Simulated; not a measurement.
# BaAg2As2: element swaps in one structure, part 3 of 4

Aim: put other elements on the sites of BaAg2As2 (Ag → Au, As → Bi; Ag → Li), relax each crystal within the symmetry of the start, and see how size, gap and stability follow.

DFT PBEsol, scalar-relativistic, plane waves, PAW.

## (5) Relaxing cell and atoms (BaBi2Au2)

input.yaml reads:

```yaml
crystal:
  lattice:
    - [-2.55706311, 2.55706311, 5.5578174742]
    - [2.55706311, -2.55706311, 5.5578174742]
    - [2.55706311, 2.55706311, -5.5578174742]
  atoms:
    - { symbol: Ba, position: [0.0, 0.0, 0.0] }
    - { symbol: Au, position: [0.75, 0.25, 0.5] }
    - { symbol: Au, position: [0.25, 0.75, 0.5] }
    - { symbol: Bi, position: [0.3632786428, 0.3632786428, 0.0] }
    - { symbol: Bi, position: [0.6367213572, 0.6367213572, 0.0] }
basis:
  ecutwfc: 420
kpoints:
  mp_grid: { grid: [10, 10, 10] }
hamiltonian:
  xc: pbesol
scf:
  occupations: { method: gaussian, width: 0.1 }
output:
  forces: true
  stress: true
  eigenvalues: true
relax:
  adjacent_minimum: "off"
  f_tol: 0.01
  max_steps: 60
  cell: { stress_tol: 0.1 }
```

Started as:

```sh
dft run input.yaml --threads 1 --pin off --max-ram 2560MiB --backend cpu --events-out ev --progress --plain --runs-dir out
```

Output:

```text
Warning: RAYON_NUM_THREADS=1 ignored (pool sized by the plan → 1); use --threads N
Engine: dft, x86_64-unknown-linux-gnu
Pseudopotentials: kind: paw
Pseudopotential: Ba, paw, valence charge 10, recommended cutoff 420 eV (normal), Ba.paw
Pseudopotential: Au, paw, valence charge 19, recommended cutoff 420 eV (normal), Au.paw
Pseudopotential: Bi, paw, valence charge 15, recommended cutoff 420 eV (normal), Bi.paw
Functional definition: PBEsol
  exchange = pbesol_x
  correlation = pbesol_c
Crystal: 5 atoms, lattice volume = 145.361 Å³
Basis set: ecut = 420 eV, 2851 PW (Γ), exchange–correlation on 90×90×90 points (8 copies of the dense FFT grid, shifted against one another)
Bands: 47, of which v1, the nominal top of the filled ones, is band 39 counted from 1 (38 counted from 0)
Symmetry: 16 space group operations
Space group: I4/mmm (ITA 139), of the structure as read, at distance tolerance 5.3e-5 Å
k-points: 102 of 1000
Non-local potential: Ba, projectors of the file, l = 0: 3, l = 1: 2, l = 2: 2, l = 3: 2
Non-local potential: Au, projectors of the file, l = 0: 3, l = 1: 2, l = 2: 2, l = 3: 1
Non-local potential: Bi, projectors of the file, l = 0: 2, l = 1: 2, l = 2: 2, l = 3: 2
PAW form: soft (Blöchl's): semilocal exchange-correlation on the pseudo side does not see the compensation charge
PAW frozen core: Ba, regenerated for the run's functional, and the local potential with it (the file was generated under x = pbe(κ = 0.804, μ = 0.2195149727645171), c = pbe(β = 0.06672455060314922))
PAW frozen core: Au, regenerated for the run's functional, and the local potential with it (the file was generated under x = pbe(κ = 0.804, μ = 0.2195149727645171), c = pbe(β = 0.06672455060314922))
PAW frozen core: Bi, regenerated for the run's functional, and the local potential with it (the file was generated under x = pbe(κ = 0.804, μ = 0.2195149727645171), c = pbe(β = 0.06672455060314922))
PAW one-centre angular grid: Ba, 194 points (default); XC on 64 Gauss nodes
PAW one-centre angular grid: Au, 590 points (default); XC on 64 Gauss nodes
PAW one-centre angular grid: Bi, 590 points (default); XC on 64 Gauss nodes
Initial density: superposition of atomic densities (neutral atoms: chi_scale 0, normalization atom), corrected by the library's trained network
Initial wavefunctions: pseudopotential atomic-orbital guess
Functional: x = pbesol(κ = 0.804, μ = 0.12345679012345678), c = pbesol(β = 0.046)
SCF iter   1: F=—  HF=-56362.936610 eV  |F-HF|=—  |Δ(HF+E_count)|=         —  Δρ=2.97e-3  dr2=2.06e-2  ethr=1.77e-3  ⟨swp⟩=9.7  Hψ=21781  notcnv=0  defer=10
preconditioner: auto → Kerker (q_TF=auto, 2.459 Å⁻¹)  [metal: Δε(μ)=0.010 eV  Ē_g=14.318 eV  σ=0.100 eV  W_gap=0.06  n_scr=36 (ndim 8)  ℏωp=23.9 eV  f_vac=0.005  D(μ)=2.10/eV (n_scr^D=10)]
SCF iter   2: F=—  HF=-56362.933542 eV  |F-HF|=—  |Δ(HF+E_count)|=   3.07e-3  Δρ=1.74e-3  dr2=8.69e-3  ethr=2.64e-5  ⟨swp⟩=2.7  Hψ=9364  notcnv=0  defer=11
SCF iter   3: F=—  HF=-56362.931348 eV  |F-HF|=—  |Δ(HF+E_count)|=   2.19e-3  Δρ=4.16e-4  dr2=4.97e-4  ethr=1.11e-5  ⟨swp⟩=2.0  Hψ=7715  notcnv=0  defer=12
SCF iter   4: F=—  HF=-56362.931262 eV  |F-HF|=—  |Δ(HF+E_count)|=   8.56e-5  Δρ=2.27e-4  dr2=1.31e-4  ethr=6.37e-7  ⟨swp⟩=2.0  Hψ=8536  notcnv=0  defer=12
SCF iter   5: F=—  HF=-56362.931248 eV  |F-HF|=—  |Δ(HF+E_count)|=   1.45e-5  Δρ=7.83e-5  dr2=2.11e-5  ethr=1.69e-7  ⟨swp⟩=2.0  Hψ=7316  notcnv=0  defer=12
SCF iter   6: F=—  HF=-56362.931070 eV  |F-HF|=—  |Δ(HF+E_count)|=   1.77e-4  Δρ=2.97e-5  dr2=3.74e-6  ethr=2.71e-8  ⟨swp⟩=2.1  Hψ=8201  notcnv=0  defer=12
SCF iter   7: F=—  HF=-56362.931070 eV  |F-HF|=—  |Δ(HF+E_count)|=   4.58e-7  Δρ=9.07e-6  dr2=3.57e-7  ethr=4.80e-9  ⟨swp⟩=2.1  Hψ=6956  notcnv=0  defer=12
SCF iter   8: F=-56362.931070 eV  HF=-56362.931070 eV  |F-HF|=3.48e-8  |Δ(HF+E_count)|=   6.83e-8  Δρ=3.35e-6  dr2=5.29e-8  ethr=1.28e-10  ⟨swp⟩=11.4  Hψ=26862  notcnv=0
SCF 1 converged in 8 iterations: F = -56362.931070 eV  dr2 = 5.29e-8
relax step   1: F+E_penalty+E_count = -56362.93106989 eV  Δ(F+E_penalty+E_count) = +0.000e0 eV  max|allowed force component| = 1.887e-2 eV/Å  Δτ_max = 0.0000 Å  P = +0.102 GPa  Ω = 145.361 Å³  (8 SCF iters, dr2 threshold 1.00e-7 eV, accepted)
Crystal: 5 atoms, lattice volume = 145.682 Å³
Basis set: ecut = 420 eV, 2875 PW (Γ), exchange–correlation on 90×90×90 points (8 copies of the dense FFT grid, shifted against one another)
Initial density: handed on by an earlier stage of this run
Initial wavefunctions: those handed on with the density
iter 1 solved again at ethr=1.75e-6 eV; its pass at ethr=3.10e-3 eV (dr2=1.37e-3 eV) is discarded
SCF iter   1: F=—  HF=-56362.934128 eV  |F-HF|=—  |Δ(HF+E_count)|=         —  Δρ=6.43e-4  dr2=1.46e-3  ethr=1.75e-6  ⟨swp⟩=2.9  Hψ=28020  notcnv=0
preconditioner: auto → Kerker (q_TF=auto, 2.459 Å⁻¹)  [metal: Δε(μ)=0.027 eV  Ē_g=14.360 eV  σ=0.100 eV  W_gap=0.15  n_scr=36 (ndim 8)  ℏωp=23.8 eV  f_vac=0.001  D(μ)=2.00/eV (n_scr^D=10)]
SCF iter   2: F=—  HF=-56362.933889 eV  |F-HF|=—  |Δ(HF+E_count)|=   2.40e-4  Δρ=3.46e-4  dr2=5.15e-4  ethr=1.75e-6  ⟨swp⟩=1.1  Hψ=4808  notcnv=0
SCF iter   3: F=—  HF=-56362.933774 eV  |F-HF|=—  |Δ(HF+E_count)|=   1.15e-4  Δρ=8.64e-5  dr2=4.40e-5  ethr=6.61e-7  ⟨swp⟩=2.1  Hψ=8258  notcnv=0
SCF iter   4: F=—  HF=-56362.933593 eV  |F-HF|=—  |Δ(HF+E_count)|=   1.81e-4  Δρ=3.33e-5  dr2=6.51e-6  ethr=5.64e-8  ⟨swp⟩=2.0  Hψ=6557  notcnv=0
SCF iter   5: F=—  HF=-56362.933592 eV  |F-HF|=—  |Δ(HF+E_count)|=   1.47e-6  Δρ=1.16e-5  dr2=2.53e-7  ethr=8.35e-9  ⟨swp⟩=2.0  Hψ=8037  notcnv=0
SCF iter   6: F=-56362.933592 eV  HF=-56362.933592 eV  |F-HF|=1.32e-9  |Δ(HF+E_count)|=   1.84e-8  Δρ=2.56e-6  dr2=1.30e-8  ethr=2.99e-10  ⟨swp⟩=7.7  Hψ=24870  notcnv=0
SCF 2 converged in 6 iterations: F = -56362.933592 eV  dr2 = 1.30e-8
relax step   2: F+E_penalty+E_count = -56362.93359159 eV  Δ(F+E_penalty+E_count) = -2.522e-3 eV  max|allowed force component| = 7.840e-2 eV/Å  Δτ_max = 0.0011 Å  P = -0.070 GPa  Ω = 145.682 Å³  energy of the carried Pulay correction = -5.282e-5 eV  (6 SCF iters, dr2 threshold 2.33e-7 eV, accepted)
Crystal: 5 atoms, lattice volume = 146.268 Å³
Basis set: ecut = 420 eV, 2843 PW (Γ), exchange–correlation on 90×90×90 points (8 copies of the dense FFT grid, shifted against one another)
iter 1 solved again at ethr=1.12e-5 eV; its pass at ethr=3.10e-3 eV (dr2=8.76e-3 eV) is discarded
SCF iter   1: F=—  HF=-56362.939880 eV  |F-HF|=—  |Δ(HF+E_count)|=         —  Δρ=1.44e-3  dr2=8.67e-3  ethr=1.12e-5  ⟨swp⟩=3.6  Hψ=28147  notcnv=0
preconditioner: auto → Kerker (q_TF=auto, 2.457 Å⁻¹)  [metal: Δε(μ)=0.015 eV  Ē_g=14.353 eV  σ=0.100 eV  W_gap=0.09  n_scr=36 (ndim 8)  ℏωp=23.8 eV  f_vac=0.001  D(μ)=1.99/eV (n_scr^D=10)]
SCF iter   2: F=—  HF=-56362.938453 eV  |F-HF|=—  |Δ(HF+E_count)|=   1.43e-3  Δρ=8.33e-4  dr2=3.55e-3  ethr=1.11e-5  ⟨swp⟩=1.6  Hψ=4943  notcnv=0
SCF iter   3: F=—  HF=-56362.937547 eV  |F-HF|=—  |Δ(HF+E_count)|=   9.06e-4  Δρ=2.18e-4  dr2=2.78e-4  ethr=4.55e-6  ⟨swp⟩=2.2  Hψ=8081  notcnv=0
SCF iter   4: F=—  HF=-56362.937305 eV  |F-HF|=—  |Δ(HF+E_count)|=   2.42e-4  Δρ=1.00e-4  dr2=3.42e-5  ethr=3.56e-7  ⟨swp⟩=2.1  Hψ=8630  notcnv=0
SCF iter   5: F=—  HF=-56362.937299 eV  |F-HF|=—  |Δ(HF+E_count)|=   5.82e-6  Δρ=4.40e-5  dr2=4.39e-6  ethr=4.38e-8  ⟨swp⟩=2.0  Hψ=8507  notcnv=0
SCF iter   6: F=-56362.937299 eV  HF=-56362.937299 eV  |F-HF|=3.80e-8  |Δ(HF+E_count)|=   2.50e-7  Δρ=1.02e-5  dr2=2.27e-7  ethr=4.92e-10  ⟨swp⟩=7.7  Hψ=30528  notcnv=0
SCF 3 converged in 6 iterations: F = -56362.937299 eV  dr2 = 2.27e-7
relax step   3: F+E_penalty+E_count = -56362.93729878 eV  Δ(F+E_penalty+E_count) = -3.707e-3 eV  max|allowed force component| = 3.888e-2 eV/Å  Δτ_max = 0.0242 Å  P = -0.229 GPa  Ω = 146.268 Å³  energy of the carried Pulay correction = -1.489e-4 eV  (6 SCF iters, dr2 threshold 3.84e-7 eV, accepted)
Crystal: 5 atoms, lattice volume = 145.740 Å³
iter 1 solved again at ethr=5.89e-7 eV; its pass at ethr=3.10e-3 eV (dr2=4.59e-4 eV) is discarded
SCF iter   1: F=—  HF=-56362.938221 eV  |F-HF|=—  |Δ(HF+E_count)|=         —  Δρ=4.42e-4  dr2=6.26e-4  ethr=5.89e-7  ⟨swp⟩=3.7  Hψ=26351  notcnv=0
preconditioner: auto → Kerker (q_TF=auto, 2.458 Å⁻¹)  [metal: Δε(μ)=0.021 eV  Ē_g=14.348 eV  σ=0.100 eV  W_gap=0.12  n_scr=36 (ndim 8)  ℏωp=23.8 eV  f_vac=0.001  D(μ)=1.98/eV (n_scr^D=10)]
SCF iter   2: F=—  HF=-56362.938099 eV  |F-HF|=—  |Δ(HF+E_count)|=   1.22e-4  Δρ=1.80e-4  dr2=1.28e-4  ethr=5.89e-7  ⟨swp⟩=2.0  Hψ=7097  notcnv=0
SCF iter   3: F=—  HF=-56362.937894 eV  |F-HF|=—  |Δ(HF+E_count)|=   2.04e-4  Δρ=8.07e-5  dr2=2.84e-5  ethr=1.64e-7  ⟨swp⟩=2.0  Hψ=7095  notcnv=0
SCF iter   4: F=—  HF=-56362.937886 eV  |F-HF|=—  |Δ(HF+E_count)|=   8.87e-6  Δρ=2.37e-5  dr2=2.28e-6  ethr=3.65e-8  ⟨swp⟩=2.1  Hψ=8609  notcnv=0
SCF iter   5: F=-56362.937885 eV  HF=-56362.937885 eV  |F-HF|=1.49e-8  |Δ(HF+E_count)|=   6.96e-7  Δρ=5.87e-6  dr2=5.79e-8  ethr=1.98e-10  ⟨swp⟩=7.2  Hψ=29824  notcnv=0
SCF 4 converged in 5 iterations: F = -56362.937885 eV  dr2 = 5.79e-8
relax step   4: F+E_penalty+E_count = -56362.93788483 eV  Δ(F+E_penalty+E_count) = -5.861e-4 eV  max|allowed force component| = 1.102e-2 eV/Å  Δτ_max = 0.0035 Å  P = -0.012 GPa  Ω = 145.740 Å³  energy of the carried Pulay correction = -6.233e-5 eV  (5 SCF iters, dr2 threshold 1.55e-7 eV, accepted)
Crystal: 5 atoms, lattice volume = 145.729 Å³
Basis set: ecut = 420 eV, 2827 PW (Γ), exchange–correlation on 90×90×90 points (8 copies of the dense FFT grid, shifted against one another)
iter 1 solved again at ethr=1.51e-8 eV; its pass at ethr=3.10e-3 eV (dr2=1.17e-5 eV) is discarded
SCF iter   1: F=—  HF=-56362.938067 eV  |F-HF|=—  |Δ(HF+E_count)|=         —  Δρ=5.38e-5  dr2=6.75e-6  ethr=1.51e-8  ⟨swp⟩=3.0  Hψ=26224  notcnv=0
preconditioner: auto → Kerker (q_TF=auto, 2.458 Å⁻¹)  [metal: Δε(μ)=0.019 eV  Ē_g=14.355 eV  σ=0.100 eV  W_gap=0.11  n_scr=36 (ndim 8)  ℏωp=23.8 eV  f_vac=0.001  D(μ)=1.98/eV (n_scr^D=10)]
SCF iter   2: F=—  HF=-56362.937900 eV  |F-HF|=—  |Δ(HF+E_count)|=   1.66e-4  Δρ=2.93e-5  dr2=2.39e-6  ethr=8.66e-9  ⟨swp⟩=1.8  Hψ=4918  notcnv=0
SCF iter   3: F=—  HF=-56362.937900 eV  |F-HF|=—  |Δ(HF+E_count)|=   5.38e-7  Δρ=6.22e-6  dr2=1.91e-7  ethr=3.07e-9  ⟨swp⟩=2.2  Hψ=8044  notcnv=0
SCF iter   4: F=—  HF=-56362.937900 eV  |F-HF|=—  |Δ(HF+E_count)|=   4.53e-8  Δρ=2.41e-6  dr2=2.98e-8  ethr=2.45e-10  ⟨swp⟩=2.0  Hψ=8749  notcnv=0
SCF iter   5: F=-56362.937900 eV  HF=-56362.937900 eV  |F-HF|=2.91e-10  |Δ(HF+E_count)|=   6.49e-9  Δρ=8.80e-7  dr2=1.33e-9  ethr=9.73e-12  ⟨swp⟩=6.4  Hψ=22834  notcnv=0
SCF 5 converged in 5 iterations: F = -56362.937900 eV  dr2 = 1.33e-9
relax step   5: F+E_penalty+E_count = -56362.93789972 eV  Δ(F+E_penalty+E_count) = -1.488e-5 eV  max|allowed force component| = 2.590e-3 eV/Å  Δτ_max = 0.0006 Å  P = -0.001 GPa  Ω = 145.729 Å³  energy of the carried Pulay correction = -6.050e-5 eV  (5 SCF iters, dr2 threshold 7.59e-9 eV, accepted)
Initial wavefunctions: pseudopotential atomic-orbital guess (no wavefunctions were taken with the density)
iter 1 solved again at ethr=9.12e-7 eV; its pass at ethr=3.10e-3 eV (dr2=7.12e-4 eV) is discarded
SCF iter   1: F=—  HF=-56362.938086 eV  |F-HF|=—  |Δ(HF+E_count)|=         —  Δρ=1.47e-4  dr2=8.53e-7  ethr=9.12e-7  ⟨swp⟩=3.8  Hψ=35185  notcnv=0
eigensolver tolerance schedule: the retry pair's looser diagonalisation over-reported the residual by 832.85 of it (diagonalisation noise at 0.32 of the residual, at the tolerance the schedule requests for it); recorded, not acted on — ethr = c·dr2/N_el stays at c = 1.0e-1
preconditioner: auto → Kerker (q_TF=auto, 2.458 Å⁻¹)  [metal: Δε(μ)=0.018 eV  Ē_g=14.356 eV  σ=0.100 eV  W_gap=0.10  n_scr=36 (ndim 8)  ℏωp=23.8 eV  f_vac=0.001  D(μ)=1.98/eV (n_scr^D=10)]
SCF iter   2: F=—  HF=-56362.937946 eV  |F-HF|=—  |Δ(HF+E_count)|=   1.40e-4  Δρ=7.44e-5  dr2=2.18e-7  ethr=1.09e-9  ⟨swp⟩=3.4  Hψ=10818  notcnv=0
SCF iter   3: F=—  HF=-56362.937956 eV  |F-HF|=—  |Δ(HF+E_count)|=   9.23e-6  Δρ=9.24e-7  dr2=5.10e-10  ethr=2.80e-10  ⟨swp⟩=2.2  Hψ=7483  notcnv=0
SCF iter   4: F=-56362.937956 eV  HF=-56362.937956 eV  |F-HF|=1.46e-11  |Δ(HF+E_count)|=  3.78e-10  Δρ=2.86e-7  dr2=1.02e-10  ethr=1.00e-12  ⟨swp⟩=9.0  Hψ=27554  notcnv=0
SCF 6 converged in 4 iterations: F = -56362.937956 eV  dr2 = 1.02e-10
relax step   6: F+E_penalty+E_count = -56362.93795553 eV  Δ(F+E_penalty+E_count) = -5.581e-5 eV  max|allowed force component| = 2.404e-3 eV/Å  Δτ_max = 0.0000 Å  P = -0.002 GPa  Ω = 145.729 Å³  stress off target by 8.43e-3 GPa  SCF on the basis re-selected at this cell (its energy is not comparable with the rows above)  (4 SCF iters)
basis re-selected at this cell: Δ(F+E_penalty+E_count) = -5.581e-5 eV, ΔP = -0.001 GPa vs the last step (what re-selecting the basis moved, of the pressure what is left beyond the Pulay correction that the steps carried, after the strain that the cell walked since its last selection, with what the two solves' SCF thresholds leave and, on support functions, any second-order correction that the steps lacked; it is no measure of the basis error at this ecutwfc). This SCF's stress stands 8.43e-3 GPa from its target on what of the cell is left free (relax.cell.stress_tol is 1.00e-1 GPa) and its largest allowed force component is 2.40e-3 eV/Å (relax.f_tol is 1.00e-2 eV/Å): within both
SCF converged after 4 iterations
Free energy (F): -56362.937956 eV
Harris-Foulkes:  -56362.937956 eV  (|F-HF|=1.46e-11)
Internal energy: -56362.928054 eV  (E = F + TS)
E sigma→0 (E₀):  -56362.933005 eV
Entropy (-TS):   -0.009902 eV (-1.980 meV/atom)
Fermi energy:    12.360840 eV
--- Per-component energies (eV) ---
  E_band       = -903.961486
  E_kinetic    = 1987.287768
  E_local      = -9222.323605  (includes V_loc(G=0)·N_el)
  E_nonlocal   = 1334.899991
  E_hartree    = 3656.018045
  E_xc         = -920.850575
  E_vxc        = -973.738351  (∫ρ·V_xc dr)
  E_paw        = -45292.853461  (= ΣΔE_a)
  E_vpaw       = -1342.125519  (= ΣTr[D̂ρ^β])
  E_aug_tail   = 0.001804  (compensation charges beyond the density's cutoff)
  E_ewald      = -7906.057917
  E_core_change = 0.949896  (= ΣΔE_core)
  E_smearing   = -0.009902  (= −TS)
  E_closure    = -0.000000  (closes the sum)
  Σ components = -56362.937956   (vs F -56362.937956, Δ=0.00e0)
--- Forces (eV/Å), atoms counted from 1 ---
  atom   1  Ba    -0.00000000     0.00000000     0.00000000
  atom   2  Au     0.00000000    -0.00000000     0.00000000
  atom   3  Au     0.00000000    -0.00000000     0.00000000
  atom   4  Bi     0.00000000     0.00000000     0.00240430
  atom   5  Bi     0.00000000     0.00000000    -0.00240430
  max |Σ_I F_I| component: 1.31e-17 eV/Å
--- Stress (GPa, compression-positive) ---
        0.001546       0.000000       0.000000
        0.000000       0.001546       0.000000
        0.000000      -0.000000      -0.008428
  P = ⅓ Tr σ = -0.0018 GPa (-0.018 kbar)
--- Band table (eV; the first three rows and the last of 102) ---
  k-point 0: bands = ["-93.4263", "-93.4262", "-44.8426", "-44.8426", "-44.8378", "-44.8378", "-44.7966", "-44.7959", "-16.0397", "-10.7044", "-10.5817", "-10.5817", "-10.5103", "-10.5062", "-10.4921", "-10.4921", "-10.4901", "-10.4654", "-10.4246", "-1.2476", "-1.2116", "-1.2116", "-0.1671", "1.7309", "6.5066", "7.2331", "7.2331", "7.3519", "7.8790", "7.8790", "8.1821", "8.2178", "8.2842", "8.7234", "8.7513", "9.9056", "9.9056", "11.0285", "12.1431", "12.1431", "12.5083", "12.9196", "14.2719", "15.1023", "16.3226", "16.9982", "16.9982"]
  k-point 1: bands = ["-93.4263", "-93.4262", "-44.8427", "-44.8421", "-44.8383", "-44.8378", "-44.7966", "-44.7959", "-16.0392", "-10.7046", "-10.5832", "-10.5822", "-10.5099", "-10.5057", "-10.4924", "-10.4920", "-10.4894", "-10.4659", "-10.4245", "-1.2514", "-1.2474", "-1.2173", "-0.0632", "1.7303", "6.5193", "7.1522", "7.2723", "7.4380", "7.7107", "7.8382", "8.1353", "8.2692", "8.3526", "8.4783", "8.7398", "9.4021", "10.0386", "11.5267", "11.6680", "12.0470", "13.2067", "13.5221", "14.1832", "15.4806", "16.2715", "16.5614", "16.6525"]
  k-point 2: bands = ["-93.4263", "-93.4262", "-44.8428", "-44.8408", "-44.8396", "-44.8377", "-44.7965", "-44.7960", "-16.0381", "-10.7051", "-10.5871", "-10.5834", "-10.5090", "-10.5043", "-10.4934", "-10.4915", "-10.4875", "-10.4672", "-10.4240", "-1.3120", "-1.2476", "-1.2322", "0.1592", "1.7322", "6.3955", "7.2524", "7.3587", "7.4360", "7.5153", "7.5784", "8.0465", "8.1490", "8.2428", "8.4413", "8.6875", "9.1416", "10.3674", "10.8589", "11.2329", "13.6987", "13.8845", "14.1395", "14.2531", "15.3754", "15.5169", "16.2212", "16.8694"]
  k-point 101: bands = ["-93.4263", "-93.4262", "-44.8426", "-44.8426", "-44.8378", "-44.8378", "-44.7966", "-44.7959", "-16.0391", "-10.7074", "-10.5893", "-10.5893", "-10.5171", "-10.4994", "-10.4841", "-10.4841", "-10.4792", "-10.4764", "-10.4206", "-1.4122", "-1.2127", "-1.2127", "0.4794", "1.0398", "6.7597", "7.2434", "7.2434", "7.3614", "7.7494", "7.7494", "7.7803", "8.0902", "8.1832", "8.7232", "9.8180", "9.8180", "10.5552", "10.8176", "11.9328", "13.4831", "13.6303", "13.6303", "14.6786", "14.9590", "15.2045", "15.2045", "15.4932"]
--- Relaxed structure (5 steps of the walk, 5 accepted, 1 SCFs on fresh bases) ---
  F+E_penalty+E_count = -56362.93795553 eV   max|allowed force component| = 2.404e-3 eV/Å   (the final SCF, on the basis selected at the relaxed cell)
  cell:  # Å, volume = 145.7287 Å³
    - [-2.5895830335342347, 2.5895830335342347, 5.432821579473947]
    - [2.5895830335342347, -2.5895830335342347, 5.432821579473947]
    - [2.5895830335342347, 2.5895830335342347, -5.432821579473947]
  atoms:
    - { symbol: Ba, position: [-1.3655387645653037e-20, -1.365538764565305e-20, 1.365139565992904e-35] }
    - { symbol: Au, position: [0.7500000000000001, 0.24999999999999994, 0.5000000000000001] }
    - { symbol: Au, position: [0.24999999999999994, 0.7500000000000001, 0.5000000000000001] }
    - { symbol: Bi, position: [0.3608339148602512, 0.3608339148602512, 6.11722225927078e-35] }
    - { symbol: Bi, position: [0.6391660851397487, 0.6391660851397487, 4.454521690335808e-35] }
```

Run time: 1.8 min. Hardware: 1 thread of Intel Xeon 6975P-C (Granite Rapids), shared host; peak memory 0.86 GiB.

Relaxation path:

| step | E - E(step 1) (eV/cell) | largest force component (eV/Å) | pressure (GPa) | volume (Å³) |
| --- | --- | --- | --- | --- |
| 1 | 0.0000 | 0.0189 | 0.10 | 145.36 |
| 2 | -0.0025 | 0.0784 | -0.07 | 145.68 |
| 3 | -0.0062 | 0.0389 | -0.23 | 146.27 |
| 4 | -0.0068 | 0.0110 | -0.01 | 145.74 |
| 5 | -0.0068 | 0.0026 | 0.00 | 145.73 |
| 6 | -0.0069 | 0.0024 | 0.00 | 145.73 |

Step 1 is the start. Step 6 repeats the geometry before it on a plane-wave basis chosen anew for that cell, so its energy need not be comparable with the rows above.

Lengths and angles in the start's conventional setting:

|  | before | after | change |
| --- | --- | --- | --- |
| a (Å) | 5.114 | 5.179 | +1.3 % |
| b (Å) | 5.114 | 5.179 | +1.3 % |
| c (Å) | 11.116 | 10.866 | -2.2 % |
| volume (Å³/atom) | 29.07 | 29.15 | +0.3 % |
| shortest distance (Å) | 2.850 | 2.856 | +0.2 % |
| space group (0.01 Å) | I4/mmm | I4/mmm | same |

Forces and stress were held to the start's 16 operations: a distortion of lower symmetry was not tested.

## (6) Swap Ag → Li

The start of BaLi2As2: fractional positions of relaxed BaAg2As2, cell scaled by 0.969, a guess from tabulated radii.

## (7) Quick check of gap, pressure and forces (BaLi2As2)

input.yaml reads:

```yaml
crystal:
  lattice:
    - [-2.1721117498, 2.1721117498, 5.4255938263]
    - [2.1721117498, -2.1721117498, 5.4255938263]
    - [2.1721117498, 2.1721117498, -5.4255938263]
  atoms:
    - { symbol: Ba, position: [0.0, 0.0, 0.0] }
    - { symbol: Li, position: [0.75, 0.25, 0.5] }
    - { symbol: Li, position: [0.25, 0.75, 0.5] }
    - { symbol: As, position: [0.3830408173, 0.3830408173, 0.0] }
    - { symbol: As, position: [0.6169591827, 0.6169591827, 0.0] }
basis:
  ecutwfc: 420
kpoints:
  mp_grid: { grid: [6, 6, 6] }
hamiltonian:
  xc: pbesol
scf:
  occupations: { method: gaussian, width: 0.1 }
output:
  forces: true
  stress: true
  eigenvalues: true
```

Started as:

```sh
dft run input.yaml --threads 1 --pin off --max-ram 2560MiB --backend cpu --events-out ev --progress --plain --runs-dir out
```

Output, shortened:

```text
[...]
SCF converged after 8 iterations
Free energy (F): -15898.985399 eV
[...]
E sigma→0 (E₀):  -15898.983949 eV
Entropy (-TS):   -0.002900 eV (-0.580 meV/atom)
Fermi energy:    8.752033 eV
[...]
--- Forces (eV/Å), atoms counted from 1 ---
  atom   1  Ba    -0.00000000    -0.00000000    -0.00000000
  atom   2  Li     0.00000000    -0.00000000     0.00000000
  atom   3  Li    -0.00000000    -0.00000000    -0.00000000
  atom   4  As     0.00000000    -0.00000000    -0.04167152
  atom   5  As    -0.00000000     0.00000000     0.04167152
[...]
--- Stress (GPa, compression-positive) ---
        4.004368      -0.000000      -0.000000
       -0.000000       4.004368       0.000000
       -0.000000      -0.000000      -0.473861
  P = ⅓ Tr σ = 2.5116 GPa (25.116 kbar)
--- Band table (eV; the first three rows and the last of 30) ---
[...]
```

Run time: 2.9 s. Hardware: 1 thread of Intel Xeon 6975P-C (Granite Rapids), shared host; peak memory 0.46 GiB.

The probe gives pressure 2.5 GPa, largest force 0.04 eV/Å, gap on this mesh 0.03 eV. By this gap the next run takes a mesh of 12×12×12.

(Part 3 of 4 ends here.)
